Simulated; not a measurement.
# HoTe3: from a guess to a relaxed structure, part 2 of 3

The task: take a trial cell of HoTe3 to zero force and stress.

DFT PBE, scalar-relativistic, plane waves, PAW; 4f electrons in the core of a trivalent norm-conserving potential.

## 3. Rough relaxation on the coarse mesh

input.yaml reads:

```yaml
crystal:
  lattice:
    - [7.85500183, 0.0, 0.0]
    - [-3.92750091, 6.80263113, 0.0]
    - [0.0, 0.0, 6.07541618]
  atoms:
    - { symbol: Ho, position: [0.33333333, 0.66666667, 0.75] }
    - { symbol: Ho, position: [0.66666667, 0.33333333, 0.25] }
    - { symbol: Te, position: [0.16821748, 0.33643496, 0.25] }
    - { symbol: Te, position: [0.16821748, 0.83178252, 0.25] }
    - { symbol: Te, position: [0.66356504, 0.83178252, 0.25] }
    - { symbol: Te, position: [0.83178252, 0.66356504, 0.75] }
    - { symbol: Te, position: [0.83178252, 0.16821748, 0.75] }
    - { symbol: Te, position: [0.33643496, 0.16821748, 0.75] }
basis:
  ecutwfc: 690
kpoints:
  mp_grid: { grid: [3, 3, 4] }
hamiltonian:
  xc: pbe
  pseudopotentials:
    kind: paw
    paw: { Ho: "pseudopotentials/pbe/nc/lanthanide_3plus/Ho.nc.paw" }
scf:
  occupations: { method: gaussian, width: 0.1 }
  lower_state_search: "off"
output:
  forces: true
  stress: true
  eigenvalues: true
relax:
  adjacent_minimum: "off"
  f_tol: 0.04
  max_steps: 70
  cell: { stress_tol: 0.4 }
```

Started as:

```sh
dft run input.yaml --threads 1 --pin off --max-ram 2560MiB --backend cpu --events-out ev --progress --plain --runs-dir out
```

The log of the run:

```text
Warning: RAYON_NUM_THREADS=1 ignored (pool sized by the plan → 1); use --threads N
Ho: read from a norm-conserving record beside PAW files; such a site has no one-centre terms, and under a hybrid no exact exchange with its core (scaled_semilocal), whatever hamiltonian.pseudopotentials.frozen_core_exchange says
Engine: dft, x86_64-unknown-linux-gnu
Pseudopotentials: kind: paw
Pseudopotential: Ho, nc, valence charge 11, recommended cutoff 680.284656 eV (normal), <dir>
Pseudopotential: Te, paw, valence charge 16, recommended cutoff 420 eV (normal), Te.paw
Functional definition: PBE
  parameter kappa = 0.804
  parameter beta = 0.06672455060314922
  exchange = pbe_x(kappa = kappa, mu = beta*pi^2/3)
  correlation = pbe_c(beta = beta)
Crystal: 8 atoms, lattice volume = 324.638 Å³
Basis set: ecut = 690 eV, 13287 PW (Γ), exchange–correlation on 144×144×108 points (8 copies of the dense FFT grid, shifted against one another)
Bands: 71, of which v1, the nominal top of the filled ones, is band 59 counted from 1 (58 counted from 0)
Symmetry: 24 space group operations
Space group: P63/mmc (ITA 194), of the structure as read, at distance tolerance 6.9e-5 Å
k-points: 9 of 36
Non-local potential: Ho, projectors of the file, l = 0: 2, l = 1: 2, l = 2: 2, l = 3: 1
Non-local potential: Te, projectors of the file, l = 0: 2, l = 1: 2, l = 2: 2, l = 3: 2
PAW form: soft (Blöchl's): semilocal exchange-correlation on the pseudo side does not see the compensation charge
PAW one-centre angular grid: Te, 590 points (default); XC on 64 Gauss nodes
Initial density: superposition of atomic densities (chi_scale 0.1, normalization cell, long waves kept (reshape's long-wave potential 0.03 eV rms))
Initial wavefunctions: pseudopotential atomic-orbital guess
Functional: x = pbe(κ = 0.804, μ = 0.2195149727645171), c = pbe(β = 0.06672455060314922)
SCF iter   1: F=—  HF=-44282.874123 eV  |F-HF|=—  |Δ(HF+E_count)|=         —  Δρ=2.10e-2  dr2=4.64e0  ethr=3.10e-3  ⟨swp⟩=6.4  Hψ=2394  notcnv=0
preconditioner: auto → Kerker (q_TF=auto, 2.305 Å⁻¹)  [metal: Δε(μ)=0.011 eV  Ē_g=5.449 eV  σ=0.100 eV  W_gap=0.06  n_scr=70 (ndim 8)  ℏωp=13.4 eV  f_vac=0.001  D(μ)=7.21/eV (n_scr^D=44)]
SCF iter   2: F=—  HF=-44282.263270 eV  |F-HF|=—  |Δ(HF+E_count)|=   6.11e-1  Δρ=1.02e-2  dr2=9.25e-1  ethr=3.10e-3  ⟨swp⟩=3.0  Hψ=852  notcnv=0  defer=37
SCF iter   3: F=—  HF=-44282.134274 eV  |F-HF|=—  |Δ(HF+E_count)|=   1.29e-1  Δρ=3.66e-3  dr2=1.33e-1  ethr=7.84e-4  ⟨swp⟩=2.6  Hψ=874  notcnv=0  defer=36
SCF iter   4: F=—  HF=-44282.114583 eV  |F-HF|=—  |Δ(HF+E_count)|=   1.97e-2  Δρ=9.56e-4  dr2=1.13e-2  ethr=1.12e-4  ⟨swp⟩=2.0  Hψ=1053  notcnv=0  defer=36
SCF iter   5: F=—  HF=-44282.113730 eV  |F-HF|=—  |Δ(HF+E_count)|=   8.53e-4  Δρ=3.55e-4  dr2=1.44e-3  ethr=9.61e-6  ⟨swp⟩=2.0  Hψ=1013  notcnv=0  defer=36
SCF iter   6: F=—  HF=-44282.113990 eV  |F-HF|=—  |Δ(HF+E_count)|=   2.59e-4  Δρ=1.49e-4  dr2=2.51e-4  ethr=1.22e-6  ⟨swp⟩=2.2  Hψ=900  notcnv=0  defer=36
SCF iter   7: F=—  HF=-44282.114007 eV  |F-HF|=—  |Δ(HF+E_count)|=   1.73e-5  Δρ=5.44e-5  dr2=2.46e-5  ethr=2.13e-7  ⟨swp⟩=2.1  Hψ=1033  notcnv=0  defer=36
SCF iter   8: F=—  HF=-44282.114017 eV  |F-HF|=—  |Δ(HF+E_count)|=   9.82e-6  Δρ=1.65e-5  dr2=2.12e-6  ethr=2.09e-8  ⟨swp⟩=2.0  Hψ=1023  notcnv=0  defer=36
SCF iter   9: F=—  HF=-44282.114017 eV  |F-HF|=—  |Δ(HF+E_count)|=   7.84e-8  Δρ=4.70e-6  dr2=1.60e-7  ethr=1.80e-9  ⟨swp⟩=2.0  Hψ=1076  notcnv=0  defer=36
SCF iter  10: F=-44282.114017 eV  HF=-44282.114017 eV  |F-HF|=4.37e-10  |Δ(HF+E_count)|=   3.49e-8  Δρ=1.20e-6  dr2=6.70e-9  ethr=8.47e-11  ⟨swp⟩=13.3  Hψ=3353  notcnv=0
SCF 1 converged in 10 iterations: F = -44282.114017 eV  dr2 = 6.70e-9
relax step   1: F+E_penalty+E_count = -44282.11401693 eV  Δ(F+E_penalty+E_count) = +0.000e0 eV  max|allowed force component| = 7.741e-1 eV/Å  Δτ_max = 0.0000 Å  P = -9.142 GPa  Ω = 324.638 Å³  (10 SCF iters, dr2 threshold 1.00e-7 eV, accepted)
Crystal: 8 atoms, lattice volume = 279.959 Å³
Basis set: ecut = 690 eV, 11545 PW (Γ), exchange–correlation on 144×144×108 points (8 copies of the dense FFT grid, shifted against one another)
Initial density: handed on by an earlier stage of this run
Initial wavefunctions: those handed on with the density
iter 1 solved again at ethr=8.44e-4 eV; its pass at ethr=3.10e-3 eV (dr2=9.96e-1 eV) is discarded
SCF iter   1: F=—  HF=-44285.085776 eV  |F-HF|=—  |Δ(HF+E_count)|=         —  Δρ=9.03e-3  dr2=9.93e-1  ethr=8.44e-4  ⟨swp⟩=1.1  Hψ=3886  notcnv=0
preconditioner: auto → Kerker (q_TF=auto, 2.362 Å⁻¹)  [metal: Δε(μ)=0.047 eV  Ē_g=6.202 eV  σ=0.100 eV  W_gap=0.26  n_scr=58 (ndim 8)  ℏωp=14.4 eV  f_vac=0.001  D(μ)=4.00/eV (n_scr^D=20)]
SCF iter   2: F=—  HF=-44284.937970 eV  |F-HF|=—  |Δ(HF+E_count)|=   1.48e-1  Δρ=4.27e-3  dr2=2.36e-1  ethr=8.42e-4  ⟨swp⟩=3.1  Hψ=873  notcnv=0
SCF iter   3: F=—  HF=-44284.890160 eV  |F-HF|=—  |Δ(HF+E_count)|=   4.78e-2  Δρ=9.29e-4  dr2=8.81e-3  ethr=2.00e-4  ⟨swp⟩=3.0  Hψ=1275  notcnv=0
SCF iter   4: F=—  HF=-44284.888766 eV  |F-HF|=—  |Δ(HF+E_count)|=   1.39e-3  Δρ=3.39e-4  dr2=9.66e-4  ethr=7.47e-6  ⟨swp⟩=2.1  Hψ=1029  notcnv=0
SCF iter   5: F=—  HF=-44284.888735 eV  |F-HF|=—  |Δ(HF+E_count)|=   3.10e-5  Δρ=1.23e-4  dr2=9.14e-5  ethr=8.19e-7  ⟨swp⟩=2.1  Hψ=878  notcnv=0
SCF iter   6: F=—  HF=-44284.888761 eV  |F-HF|=—  |Δ(HF+E_count)|=   2.55e-5  Δρ=3.87e-5  dr2=1.23e-5  ethr=7.74e-8  ⟨swp⟩=2.0  Hψ=936  notcnv=0
SCF iter   7: F=-44284.888763 eV  HF=-44284.888762 eV  |F-HF|=1.23e-7  |Δ(HF+E_count)|=   1.63e-6  Δρ=1.11e-5  dr2=5.60e-7  ethr=6.78e-10  ⟨swp⟩=7.3  Hψ=3618  notcnv=0
SCF 2 converged in 7 iterations: F = -44284.888763 eV  dr2 = 5.60e-7
relax step   2: F+E_penalty+E_count = -44284.88876256 eV  Δ(F+E_penalty+E_count) = -2.775e0 eV  max|allowed force component| = 6.908e-1 eV/Å  Δτ_max = 0.0866 Å  P = -7.464 GPa  Ω = 279.959 Å³  energy of the carried Pulay correction = +3.792e-4 eV  (7 SCF iters, dr2 threshold 8.00e-7 eV, accepted)
Crystal: 8 atoms, lattice volume = 243.137 Å³
Basis set: ecut = 690 eV, 10007 PW (Γ), exchange–correlation on 144×144×108 points (8 copies of the dense FFT grid, shifted against one another)
iter 1 solved again at ethr=7.49e-4 eV; its pass at ethr=3.10e-3 eV (dr2=8.84e-1 eV) is discarded
SCF iter   1: F=—  HF=-44286.561915 eV  |F-HF|=—  |Δ(HF+E_count)|=         —  Δρ=9.78e-3  dr2=8.84e-1  ethr=7.49e-4  ⟨swp⟩=1.2  Hψ=3933  notcnv=0
preconditioner: auto → Kerker (q_TF=auto, 2.419 Å⁻¹)  [metal: Δε(μ)=0.041 eV  Ē_g=6.949 eV  σ=0.100 eV  W_gap=0.22  n_scr=58 (ndim 8)  ℏωp=15.4 eV  f_vac=0.001  D(μ)=3.14/eV (n_scr^D=20)]
SCF iter   2: F=—  HF=-44286.414150 eV  |F-HF|=—  |Δ(HF+E_count)|=   1.48e-1  Δρ=5.19e-3  dr2=2.58e-1  ethr=7.49e-4  ⟨swp⟩=3.1  Hψ=1012  notcnv=0
SCF iter   3: F=—  HF=-44286.351424 eV  |F-HF|=—  |Δ(HF+E_count)|=   6.27e-2  Δρ=9.87e-4  dr2=4.75e-3  ethr=2.19e-4  ⟨swp⟩=3.1  Hψ=1300  notcnv=0
SCF iter   4: F=—  HF=-44286.351089 eV  |F-HF|=—  |Δ(HF+E_count)|=   3.36e-4  Δρ=3.43e-4  dr2=8.05e-4  ethr=4.03e-6  ⟨swp⟩=2.0  Hψ=967  notcnv=0
SCF iter   5: F=—  HF=-44286.351054 eV  |F-HF|=—  |Δ(HF+E_count)|=   3.47e-5  Δρ=1.21e-4  dr2=8.80e-5  ethr=6.82e-7  ⟨swp⟩=2.0  Hψ=867  notcnv=0
SCF iter   6: F=—  HF=-44286.351107 eV  |F-HF|=—  |Δ(HF+E_count)|=   5.25e-5  Δρ=3.77e-5  dr2=9.47e-6  ethr=7.46e-8  ⟨swp⟩=2.1  Hψ=1045  notcnv=0
SCF iter   7: F=-44286.351108 eV  HF=-44286.351108 eV  |F-HF|=4.15e-8  |Δ(HF+E_count)|=   1.60e-6  Δρ=1.04e-5  dr2=4.64e-7  ethr=6.78e-10  ⟨swp⟩=7.6  Hψ=3621  notcnv=0
SCF 3 converged in 7 iterations: F = -44286.351108 eV  dr2 = 4.64e-7
relax step   3: F+E_penalty+E_count = -44286.35110828 eV  Δ(F+E_penalty+E_count) = -1.462e0 eV  max|allowed force component| = 1.907e-1 eV/Å  Δτ_max = 0.1116 Å  P = -2.361 GPa  Ω = 243.137 Å³  energy of the carried Pulay correction = +7.368e-4 eV  (7 SCF iters, dr2 threshold 8.00e-7 eV, accepted)
[... 12 lines left out ...]
relax step   4: F+E_penalty+E_count = -44286.45755655 eV  Δ(F+E_penalty+E_count) = -1.064e-1 eV  max|allowed force component| = 1.595e-1 eV/Å  Δτ_max = 0.0892 Å  P = +1.787 GPa  Ω = 221.155 Å³  energy of the carried Pulay correction = +9.734e-4 eV  (7 SCF iters, dr2 threshold 8.00e-7 eV, accepted)
[... 10 lines left out ...]
relax step   5: F+E_penalty+E_count = -44286.51379186 eV  Δ(F+E_penalty+E_count) = -5.624e-2 eV  max|allowed force component| = 6.480e-2 eV/Å  Δτ_max = 0.0314 Å  P = -0.087 GPa  Ω = 228.997 Å³  energy of the carried Pulay correction = +8.868e-4 eV  (5 SCF iters, dr2 threshold 8.00e-7 eV, accepted)
[... 10 lines left out ...]
relax step   6: F+E_penalty+E_count = -44286.51582573 eV  Δ(F+E_penalty+E_count) = -2.034e-3 eV  max|allowed force component| = 2.856e-2 eV/Å  Δτ_max = 0.0142 Å  P = -0.080 GPa  Ω = 228.366 Å³  energy of the carried Pulay correction = +8.937e-4 eV  (5 SCF iters, dr2 threshold 2.62e-7 eV, accepted)
Basis set: ecut = 690 eV, 9389 PW (Γ), exchange–correlation on 120×120×96 points (8 copies of the dense FFT grid, shifted against one another)
Initial wavefunctions: pseudopotential atomic-orbital guess (no wavefunctions were taken with the density)
iter 1 solved again at ethr=2.35e-7 eV; its pass at ethr=3.10e-3 eV (dr2=2.77e-4 eV) is discarded
SCF iter   1: F=—  HF=-44286.514879 eV  |F-HF|=—  |Δ(HF+E_count)|=         —  Δρ=6.03e-5  dr2=4.71e-7  ethr=2.35e-7  ⟨swp⟩=4.1  Hψ=4536  notcnv=0
preconditioner: auto → Resta (q_TF=auto, 2.444 Å⁻¹)  ε∞=5.7  [insulator: Δε(μ)=0.174 eV  Ē_g=7.370 eV  σ=0.100 eV  W_gap=0.54  n_scr=58 (ndim 8)  ℏωp=15.9 eV  f_vac=0.000  D(μ)=2.98/eV (n_scr^D=8)  ε∞_Penn≈5.7]
SCF iter   2: F=—  HF=-44286.515014 eV  |F-HF|=—  |Δ(HF+E_count)|=   1.35e-4  Δρ=3.13e-5  dr2=1.60e-7  ethr=3.99e-10  ⟨swp⟩=3.0  Hψ=1532  notcnv=0
SCF iter   3: F=—  HF=-44286.515016 eV  |F-HF|=—  |Δ(HF+E_count)|=   1.19e-6  Δρ=4.12e-6  dr2=6.18e-9  ethr=1.35e-10  ⟨swp⟩=2.0  Hψ=1170  notcnv=0
SCF iter   4: F=-44286.515016 eV  HF=-44286.515016 eV  |F-HF|=2.84e-10  |Δ(HF+E_count)|=   2.07e-8  Δρ=4.33e-7  dr2=4.66e-10  ethr=4.34e-12  ⟨swp⟩=7.4  Hψ=2956  notcnv=0
SCF 7 converged in 4 iterations: F = -44286.515016 eV  dr2 = 4.66e-10
relax step   7: F+E_penalty+E_count = -44286.51501560 eV  Δ(F+E_penalty+E_count) = +8.101e-4 eV  max|allowed force component| = 2.857e-2 eV/Å  Δτ_max = 0.0000 Å  P = -0.080 GPa  Ω = 228.366 Å³  stress off target by 1.13e-1 GPa  SCF on the basis re-selected at this cell (its energy is not comparable with the rows above)  (4 SCF iters)
basis re-selected at this cell: Δ(F+E_penalty+E_count) = +8.101e-4 eV, ΔP = -0.000 GPa vs the last step (what re-selecting the basis moved, of the pressure what is left beyond the Pulay correction that the steps carried, after the strain that the cell walked since its last selection, with what the two solves' SCF thresholds leave and, on support functions, any second-order correction that the steps lacked; it is no measure of the basis error at this ecutwfc). The dense FFT grid was sized anew with the basis: this SCF ran on 60×60×48 points, the steps before it on 72×72×54, so part of this shift can come from that change (see relax.cell in the input reference). This SCF's stress stands 1.13e-1 GPa from its target on what of the cell is left free (relax.cell.stress_tol is 4.00e-1 GPa) and its largest allowed force component is 2.86e-2 eV/Å (relax.f_tol is 4.00e-2 eV/Å): within both
SCF converged after 4 iterations
Free energy (F): -44286.515016 eV
Harris-Foulkes:  -44286.515016 eV  (|F-HF|=2.84e-10)
Internal energy: -44286.500139 eV  (E = F + TS)
E sigma→0 (E₀):  -44286.507577 eV
Entropy (-TS):   -0.014877 eV (-1.860 meV/atom)
Fermi energy:    11.462234 eV
--- Per-component energies (eV) ---
  E_band       = -1590.225914
  E_kinetic    = 1671.662295
  E_local      = -7592.349534  (includes V_loc(G=0)·N_el)
  E_nonlocal   = -1834.035436
  E_hartree    = 4738.871863
  E_xc         = -1350.795047
  E_vxc        = -1035.261355  (∫ρ·V_xc dr)
  E_paw        = -27972.904608  (= ΣΔE_a)
  E_vpaw       = -2277.987270  (= ΣTr[D̂ρ^β])
  E_aug_tail   = 0.000275  (compensation charges beyond the density's cutoff)
  E_ewald      = -11946.949946
  E_smearing   = -0.014877  (= −TS)
  E_closure    = -0.000000  (closes the sum)
  Σ components = -44286.515016   (vs F -44286.515016, Δ=0.00e0)
--- Forces (eV/Å), atoms counted from 1 ---
  atom   1  Ho    -0.00000000    -0.00000000     0.00000000
  atom   2  Ho     0.00000000     0.00000000    -0.00000000
  atom   3  Te     0.00000000     0.02857373     0.00000000
  atom   4  Te     0.02474558    -0.01428687    -0.00000000
  atom   5  Te    -0.02474558    -0.01428687    -0.00000000
  atom   6  Te    -0.00000000    -0.02857373    -0.00000000
  atom   7  Te    -0.02474558     0.01428687     0.00000000
  atom   8  Te     0.02474558     0.01428687     0.00000000
  max |Σ_I F_I| component: 1.39e-17 eV/Å
--- Stress (GPa, compression-positive) ---
       -0.112837       0.000000      -0.000000
        0.000000      -0.112837      -0.000000
       -0.000000      -0.000000      -0.015459
  P = ⅓ Tr σ = -0.0804 GPa (-0.804 kbar)
--- Band table (eV; the first three rows and the last of 9) ---
  k-point 0: bands = ["-38.7849", "-38.7846", "-25.6240", "-25.6183", "-25.6147", "-25.6147", "-25.6120", "-25.6120", "-25.5929", "-25.5929", "-25.5916", "-25.5916", "-25.5837", "-25.5755", "-25.5731", "-25.5720", "-25.5709", "-25.5709", "-25.5637", "-25.5637", "-25.5514", "-25.5505", "-25.5505", "-25.5476", "-25.5461", "-25.5369", "-25.5369", "-25.5363", "-25.5363", "-25.5340", "-25.5340", "-25.5287", "-13.5646", "-13.5646", "-13.5540", "-13.5540", "-13.4595", "-13.4489", "-1.8748", "-0.1005", "0.4554", "0.4554", "1.3258", "1.3258", "5.5134", "6.2890", "6.8838", "7.4206", "7.4206", "8.1606", "8.1606", "8.2979", "8.2979", "9.2861", "9.2861", "10.4706", "10.7598", "12.0961", "12.1086", "12.3389", "12.3389", "12.6058", "12.6058", "12.9790", "13.1632", "13.1632", "13.8347", "13.8347", "14.4859", "14.6499", "14.6783"]
  k-point 1: bands = ["-38.7849", "-38.7846", "-25.6231", "-25.6191", "-25.6144", "-25.6144", "-25.6125", "-25.6125", "-25.5928", "-25.5928", "-25.5918", "-25.5918", "-25.5821", "-25.5753", "-25.5740", "-25.5737", "-25.5699", "-25.5699", "-25.5645", "-25.5645", "-25.5500", "-25.5500", "-25.5479", "-25.5472", "-25.5460", "-25.5411", "-25.5411", "-25.5346", "-25.5346", "-25.5320", "-25.5320", "-25.5319", "-13.5627", "-13.5627", "-13.5553", "-13.5553", "-13.4614", "-13.4540", "-1.6366", "-0.3733", "0.5764", "0.5764", "1.1945", "1.1945", "5.7256", "5.8600", "6.8089", "6.8089", "7.2822", "7.2822", "7.7540", "9.3573", "9.5254", "9.5254", "10.6362", "10.6362", "10.7345", "11.9523", "12.3739", "12.3739", "12.4235", "12.4427", "12.4748", "12.4748", "13.1477", "13.1477", "13.4477", "13.4477", "13.6682", "14.8181", "14.8181"]
  k-point 2: bands = ["-38.7847", "-38.7847", "-25.6211", "-25.6211", "-25.6135", "-25.6135", "-25.6135", "-25.6135", "-25.5924", "-25.5924", "-25.5924", "-25.5924", "-25.5783", "-25.5783", "-25.5746", "-25.5746", "-25.5672", "-25.5672", "-25.5672", "-25.5672", "-25.5466", "-25.5466", "-25.5466", "-25.5466", "-25.5463", "-25.5463", "-25.5398", "-25.5398", "-25.5321", "-25.5321", "-25.5321", "-25.5321", "-13.5587", "-13.5587", "-13.5587", "-13.5587", "-13.4611", "-13.4611", "-1.0267", "-1.0267", "0.8797", "0.8797", "0.8797", "0.8797", "5.9518", "5.9518", "6.6723", "6.6723", "6.6723", "6.6723", "8.1514", "8.1514", "11.1055", "11.1055", "11.1055", "11.1055", "11.4712", "11.4712", "12.3899", "12.3899", "12.3899", "12.3899", "12.5889", "12.5889", "13.5643", "13.5643", "13.5643", "13.5643", "13.9824", "13.9824", "13.9824"]
  k-point 8: bands = ["-38.7847", "-38.7847", "-25.6173", "-25.6173", "-25.6109", "-25.6109", "-25.6086", "-25.6086", "-25.5946", "-25.5946", "-25.5942", "-25.5942", "-25.5807", "-25.5807", "-25.5758", "-25.5758", "-25.5691", "-25.5691", "-25.5664", "-25.5664", "-25.5506", "-25.5506", "-25.5452", "-25.5452", "-25.5434", "-25.5434", "-25.5386", "-25.5386", "-25.5370", "-25.5370", "-25.5314", "-25.5314", "-13.5596", "-13.5596", "-13.5587", "-13.5587", "-13.4601", "-13.4601", "-0.5426", "-0.5426", "0.1631", "0.1631", "0.7763", "0.7763", "6.2848", "6.2848", "7.1961", "7.1961", "7.4677", "7.4677", "9.0861", "9.0861", "9.4041", "9.4041", "9.4933", "9.4933", "10.6200", "10.6200", "10.9913", "10.9913", "11.7260", "11.7260", "13.8619", "13.8619", "13.9458", "13.9458", "14.3631", "14.3631", "14.8246", "14.8246", "15.3615"]
--- Relaxed structure (6 steps of the walk, 6 accepted, 1 SCFs on fresh bases) ---
  F+E_penalty+E_count = -44286.51501560 eV   max|allowed force component| = 2.857e-2 eV/Å   (the final SCF, on the basis selected at the relaxed cell)
  cell:  # Å, volume = 228.3665 Å³
    - [6.866884452766888, -2.523613299888811e-9, 0.0]
    - [-3.4334422241979303, 5.946896382210335, 0.0]
    - [0.0, 0.0, 5.592194538869496]
  atoms:
    - { symbol: Ho, position: [0.3333333333333333, 0.6666666666666667, 0.75] }
    - { symbol: Ho, position: [0.6666666666666665, 0.3333333333333333, 0.25] }
    - { symbol: Te, position: [0.17749934408911985, 0.35499868817823976, 0.25] }
    - { symbol: Te, position: [0.17749934408911983, 0.8225006559108801, 0.25] }
    - { symbol: Te, position: [0.6450013118217603, 0.8225006559108803, 0.25] }
    - { symbol: Te, position: [0.8225006559108801, 0.6450013118217605, 0.75] }
    - { symbol: Te, position: [0.8225006559108801, 0.1774993440891199, 0.75] }
    - { symbol: Te, position: [0.35499868817823976, 0.17749934408911988, 0.75] }
```

Run time: 5.7 min. Hardware: 1 thread of Intel Xeon at 2.50GHz (Skylake/Cascade Lake), shared host; peak memory 0.89 GiB.

Relaxation path:

| step | energy from step 1 (eV/cell) | largest force component (eV/Å) | pressure (GPa) | volume (Å³) |
| --- | --- | --- | --- | --- |
| 1 | 0.0000 | 0.7741 | -9.14 | 324.64 |
| 2 | -2.7747 | 0.6908 | -7.46 | 279.96 |
| 3 | -4.2371 | 0.1907 | -2.36 | 243.14 |
| 4 | -4.3435 | 0.1595 | 1.79 | 221.15 |
| 5 | -4.3998 | 0.0648 | -0.09 | 229.00 |
| 6 | -4.4018 | 0.0286 | -0.08 | 228.37 |
| 7 | -4.4010 | 0.0286 | -0.08 | 228.37 |

Step 1 is the start. Step 7 repeats the geometry before it on a plane-wave basis chosen anew for that cell, so its energy need not be comparable with the rows above.

|  | before | after | change |
| --- | --- | --- | --- |
| a (Å) | 7.855 | 6.867 | -12.6 % |
| b (Å) | 7.855 | 6.867 | -12.6 % |
| c (Å) | 6.075 | 5.592 | -8.0 % |
| volume (Å³/atom) | 40.58 | 28.55 | -29.7 % |
| shortest distance (Å) | 3.778 | 3.210 | -15.0 % |
| space group (0.01 Å) | P6_3/mmc | P6_3/mmc | same |

The run keeps the 24 symmetry operations of the start, so it could not have lowered the symmetry.

(Continued in part 3 of 3.)
